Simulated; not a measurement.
# C12H10: single points with varied inputs, part 2 of 2

Gaussian basis; the settings change from run to run. Earlier steps stand in the parts before.

**7. wPBEh/6-31G**

Set apart from the defaults: coordinates scaled by 1.12.

The input, in.yaml:

```yaml
crystal:
  periodic: [false, false, false]
  atoms:
    - {symbol: C, position_ang: [2.192449, -2.056592, -2.573520]}
    - {symbol: C, position_ang: [1.508247, -2.776517, -1.379043]}
    - {symbol: C, position_ang: [0.647126, -1.971046, -0.371129]}
    - {symbol: C, position_ang: [0.452510, -0.429833, -0.535227]}
    - {symbol: C, position_ang: [-0.463693, 0.426789, 0.538142]}
    - {symbol: C, position_ang: [-1.777452, -0.176348, 1.130113]}
    - {symbol: C, position_ang: [-2.639022, 0.628164, 2.138388]}
    - {symbol: C, position_ang: [-2.203535, 2.053523, 2.576517]}
    - {symbol: C, position_ang: [-0.899207, 2.666523, 1.996707]}
    - {symbol: C, position_ang: [-0.039044, 1.861225, 0.987851]}
    - {symbol: C, position_ang: [1.147062, 0.280072, -1.740975]}
    - {symbol: C, position_ang: [2.007746, -0.524287, -2.750123]}
    - {symbol: H, position_ang: [2.866155, -2.686426, -3.362808]}
    - {symbol: H, position_ang: [1.653496, -3.972187, -1.225130]}
    - {symbol: H, position_ang: [0.139288, -2.537943, 0.575024]}
    - {symbol: H, position_ang: [-2.140658, -1.278429, 0.772385]}
    - {symbol: H, position_ang: [-3.661778, 0.142669, 2.577344]}
    - {symbol: H, position_ang: [-2.877220, 2.683360, 3.365821]}
    - {symbol: H, position_ang: [-0.543561, 3.775815, 2.339340]}
    - {symbol: H, position_ang: [0.993323, 2.337627, 0.561548]}
    - {symbol: H, position_ang: [0.985738, 1.472616, -1.903104]}
    - {symbol: H, position_ang: [2.529614, 0.047625, -3.685529]}
basis:
  gaussian: {orbitals: 6-31G}
hamiltonian: {xc: {name: wPBEh}}
```

The run is started by

```console
$ dft run in.yaml --threads 4 --pin off --events-out ev --progress --plain --max-ram 66560MiB --backend cpu
```

Log (excerpt; [...] marks lines left out):

```text
Functional definition: wPBEh
  name "wPBEh"
  cite "Heyd, Scuseria & Ernzerhof, J. Chem. Phys. 118, 8207 (2003) doi:10.1063/1.1564060"
  cite "Krukau, Vydrov, Izmaylov & Scuseria, J. Chem. Phys. 125, 224106 (2006) doi:10.1063/1.2404663"
  cite "Heyd & Scuseria, J. Chem. Phys. 120, 7274 (2004) doi:10.1063/1.1668634"
  cite "Ernzerhof & Perdew, J. Chem. Phys. 109, 3313 (1998) doi:10.1063/1.476928"
  cite "Perdew, Burke & Ernzerhof, Phys. Rev. Lett. 77, 3865 (1996) doi:10.1103/PhysRevLett.77.3865"
  parent pbe
[...]
1844 factors; integrals over basis functions are off by at most 2.4e-4 eV
196 factors; integrals over basis functions are off by at most 2.4e-7 eV
[...]
mean field -12581.71874237 eV, -462.3696355869 hartree, gradient 3.2e-5 eV, S^2 0.000000; 0 other end points of the search recorded, 0 dependent functions left out
reference -12581.71877771 eV, -462.3696368855 hartree; 41, 41 occupied and 87, 87 virtual orbitals, 1844 factors
Total energy: -12581.71877771 eV, -462.3696368855 hartree
```

Wall time 2.8 s (4 threads of AMD EPYC 7R13, shared host).

**8. BHLYP/def2-TZVPP**

This run has charge +1, multiplicity 2, a point charge of -1.00 e beside it, D3(BJ) with three-body dispersion, high accuracy.

The input, in.yaml:

```yaml
crystal:
  periodic: [false, false, false]
  atoms:
    - {symbol: C, position_ang: [1.957544, -1.836242, -2.297785]}
    - {symbol: C, position_ang: [1.346649, -2.479033, -1.231288]}
    - {symbol: C, position_ang: [0.577791, -1.759863, -0.331365]}
    - {symbol: C, position_ang: [0.404027, -0.383779, -0.477882]}
    - {symbol: C, position_ang: [-0.414012, 0.381061, 0.480484]}
    - {symbol: C, position_ang: [-1.587011, -0.157453, 1.009030]}
    - {symbol: C, position_ang: [-2.356269, 0.560861, 1.909275]}
    - {symbol: C, position_ang: [-1.967442, 1.833503, 2.300462]}
    - {symbol: C, position_ang: [-0.802863, 2.380824, 1.782774]}
    - {symbol: C, position_ang: [-0.034860, 1.661808, 0.882010]}
    - {symbol: C, position_ang: [1.024163, 0.250064, -1.554442]}
    - {symbol: C, position_ang: [1.792630, -0.468114, -2.455467]}
    - {symbol: H, position_ang: [2.559067, -2.398595, -3.002507]}
    - {symbol: H, position_ang: [1.476336, -3.546595, -1.093866]}
    - {symbol: H, position_ang: [0.124364, -2.266021, 0.513414]}
    - {symbol: H, position_ang: [-1.911302, -1.141454, 0.689629]}
    - {symbol: H, position_ang: [-3.269444, 0.127383, 2.301200]}
    - {symbol: H, position_ang: [-2.568946, 2.395858, 3.005197]}
    - {symbol: H, position_ang: [-0.485322, 3.371264, 2.088696]}
    - {symbol: H, position_ang: [0.886896, 2.087167, 0.501383]}
    - {symbol: H, position_ang: [0.880123, 1.314836, -1.699200]}
    - {symbol: H, position_ang: [2.258584, 0.042522, -3.290651]}
basis:
  gaussian: {orbitals: def2-TZVPP, point_charges: [{charge: -1.00, position_ang: [5.705, 0.952, 0.188]}]}
total_charge: 1
magnetization: {spin_polarized: true, initial_magnetization: 1}
hamiltonian: {xc: {name: BHLYP}, dispersion: d3bjatm}
accuracy: high
```

The run is started by

```console
$ dft run in.yaml --threads 4 --pin off --events-out ev --progress --plain --max-ram 66560MiB --backend cuda --devices 0, --max-vram 37GiB
```

Log:

```text
Functional definition: BHLYP
  name "BHLYP"
  cite "Becke, J. Chem. Phys. 98, 1372 (1993) doi:10.1063/1.464304"
  cite "Becke, Phys. Rev. A 38, 3098 (1988) doi:10.1103/PhysRevA.38.3098"
  cite "Lee, Yang & Parr, Phys. Rev. B 37, 785 (1988) doi:10.1103/PhysRevB.37.785"
  parameter a = 0.5
  exchange = (1 - a)*b88_x + a*exact_x
  correlation = lyp_c
9249 factors; integrals over basis functions are off by at most 2.1e-7 eV
mean field evaluation 1: about -12584.6186 eV, gradient 5.2e1 eV
mean field evaluation 2: about -12589.7098 eV, gradient 4.1e1 eV
mean field evaluation 4: about -12597.7954 eV, gradient 4.5e0 eV
mean field evaluation 8: about -12598.2008 eV, gradient 4.6e-1 eV
mean field evaluation 16: about -12598.2098 eV, gradient 1.5e-2 eV
mean field evaluation 32: about -12598.2098 eV, gradient 3.2e-5 eV
mean field -12598.20978171 eV, -462.9756701046 hartree, gradient 5.9e-8 eV, S^2 0.801906; 4 other end points of the search recorded, 0 dependent functions left out
reference -12598.20982309 eV, -462.9756716252 hartree; 41, 40 occupied and 471, 472 virtual orbitals, 9249 factors
Total energy: -12599.16657578 eV, -463.0108316381 hartree
```

Run time: 22 s. Hardware: 1 × H100 (card shared with other runs) with 4 threads of AMD EPYC 7R13, shared host; peak host memory 2.4 GiB.

⟨S²⟩ 0.802.

**9. B97/def2-mTZVPP**

in.yaml: that of step 8 with these lines changed.

```diff
@@ -26,6 +26,3 @@
 basis:
-  gaussian: {orbitals: def2-TZVPP, point_charges: [{charge: -1.00, position_ang: [5.705, 0.952, 0.188]}]}
-total_charge: 1
-magnetization: {spin_polarized: true, initial_magnetization: 1}
-hamiltonian: {xc: {name: BHLYP}, dispersion: d3bjatm}
-accuracy: high
+  gaussian: {orbitals: def2-mTZVPP}
+hamiltonian: {xc: {name: B97}}
```

The command is unchanged.

Log (excerpt; [...] marks lines left out):

```text
Functional definition: B97
  name "B97"
  cite "Becke, J. Chem. Phys. 107, 8554 (1997) doi:10.1063/1.475007"
[...]
      + integral(e_c_pw_opposite_spin*poly(b97_u_opposite, cos0, cos1, cos2))
2788 factors; their error is unknown
[...]
mean field -12606.62304413 eV, -463.2848517959 hartree, gradient 2.1e-5 eV, S^2 0.000000; 0 other end points of the search recorded, 0 dependent functions left out
reference -12606.62307497 eV, -463.2848529291 hartree; 41, 41 occupied and 237, 237 virtual orbitals, 2788 factors
Total energy: -12606.62307497 eV, -463.2848529291 hartree
```

Run time: 5.5 s. Hardware: 1 × H100 (card shared with other runs) with 4 threads of AMD EPYC 7R13, shared host.

**10. BHLYP/def2-mTZVPP**

in.yaml: that of step 9 with these lines changed.

```diff
@@ -27,2 +27,3 @@
   gaussian: {orbitals: def2-mTZVPP}
-hamiltonian: {xc: {name: B97}}
+hamiltonian: {xc: {name: BHLYP}}
+output: {forces: true}
```

Launched as before.

Log (excerpt; [...] marks lines left out):

```text
Functional definition: BHLYP
  name "BHLYP"
  cite "Becke, J. Chem. Phys. 98, 1372 (1993) doi:10.1063/1.464304"
  cite "Becke, Phys. Rev. A 38, 3098 (1988) doi:10.1103/PhysRevA.38.3098"
  cite "Lee, Yang & Parr, Phys. Rev. B 37, 785 (1988) doi:10.1103/PhysRevB.37.785"
[...]
2584 factors; integrals over basis functions are off by at most 1.2e-3 eV
[...]
mean field -12603.15996624 eV, -463.1575860308 hartree, gradient 5.7e-5 eV, S^2 0.000000; 0 other end points of the search recorded, 0 dependent functions left out
[...]
reference -12603.16020824 eV, -463.1575949241 hartree; 41, 41 occupied and 237, 237 virtual orbitals, 2584 factors
Total energy: -12603.16020824 eV, -463.1575949241 hartree
Atom 0 at     1.957544    -1.836242    -2.297785 Å, force     0.017525    -0.016043    -0.021034 eV/Å
[...]
Atom 12 at     2.559067    -2.398595    -3.002507 Å, force    -0.168963     0.157731     0.198138 eV/Å
Atom 13 at     1.476336    -3.546595    -1.093866 Å, force    -0.035144     0.299222    -0.041148 eV/Å
Atom 14 at     0.124364    -2.266021     0.513414 Å, force     0.146250     0.127855    -0.255348 eV/Å
Atom 15 at    -1.911302    -1.141454     0.689629 Å, force     0.073447     0.293425     0.106887 eV/Å
Atom 16 at    -3.269444     0.127383     2.301200 Å, force     0.256086     0.123218    -0.108331 eV/Å
Atom 17 at    -2.568946     2.395858     3.005197 Å, force     0.168983    -0.157797    -0.198021 eV/Å
Atom 18 at    -0.485322     3.371264     2.088696 Å, force    -0.091468    -0.277363    -0.084591 eV/Å
Atom 19 at     0.886896     2.087167     0.501383 Å, force    -0.274345    -0.105480     0.128668 eV/Å
Atom 20 at     0.880123     1.314836    -1.699200 Å, force     0.054646    -0.315570     0.019664 eV/Å
Atom 21 at     2.258584     0.042522    -3.290651 Å, force    -0.129316    -0.145306     0.233750 eV/Å
Dipole moment:     0.000005     0.000001     0.000012 e Å
```

Run time: 8 s. Hardware: 1 × H100 (card shared with other runs) with 4 threads of AMD EPYC 7R13, shared host.

Largest force 0.321 eV/Å, dipole 0.00 D.

**11. All runs side by side**

```csv
level,charge,multiplicity,geometry,functions,energy (eV),time
B3LYP/pcseg-2,0,3,relaxed,500,-12607.993,45 s
B97M-V/cc-pVTZ-DK,0,1,relaxed,500,-12617.138,8 s
wB97/def2-TZVPP,0,1,relaxed,512,-12608.784,9.5 s
BHLYP/pcseg-2,0,1,relaxed,500,-12604.435,6 s
B2GP-PLYP/6-31G,-1,2,relaxed,128,-12578.950,26 s
wPBEh/6-31G,0,1,scaled,128,-12581.719,2.8 s
BHLYP/def2-TZVPP,1,2,"relaxed, point charge",512,-12599.167,22 s
B97/def2-mTZVPP,0,1,relaxed,278,-12606.623,5.5 s
BHLYP/def2-mTZVPP,0,1,relaxed,278,-12603.160,8 s
```

**12. Results**

The summary covers parts 1 to 2.

| quantity | value |
| --- | --- |
| runs | 9 |
| quickest | wPBEh/6-31G, 2.8 s |
| slowest | B3LYP/pcseg-2, 45 s |
| spread of total energies, same state and geometry | 14.0 eV |
| dipole, same state and geometry | 0.00 to 0.00 D |

In words: B3LYP/pcseg-2 took 16 times as long as wPBEh/6-31G. The jobs differ in tasks and options as well as level. Total energies at one charge and spin differ by 14 eV between levels, so only differences within one level mean anything. At the PBE0-D4/def2-TZVP geometry and in the same state, runs without warnings or point charges leave forces up to 0.39 eV/Å (BHLYP/pcseg-2).
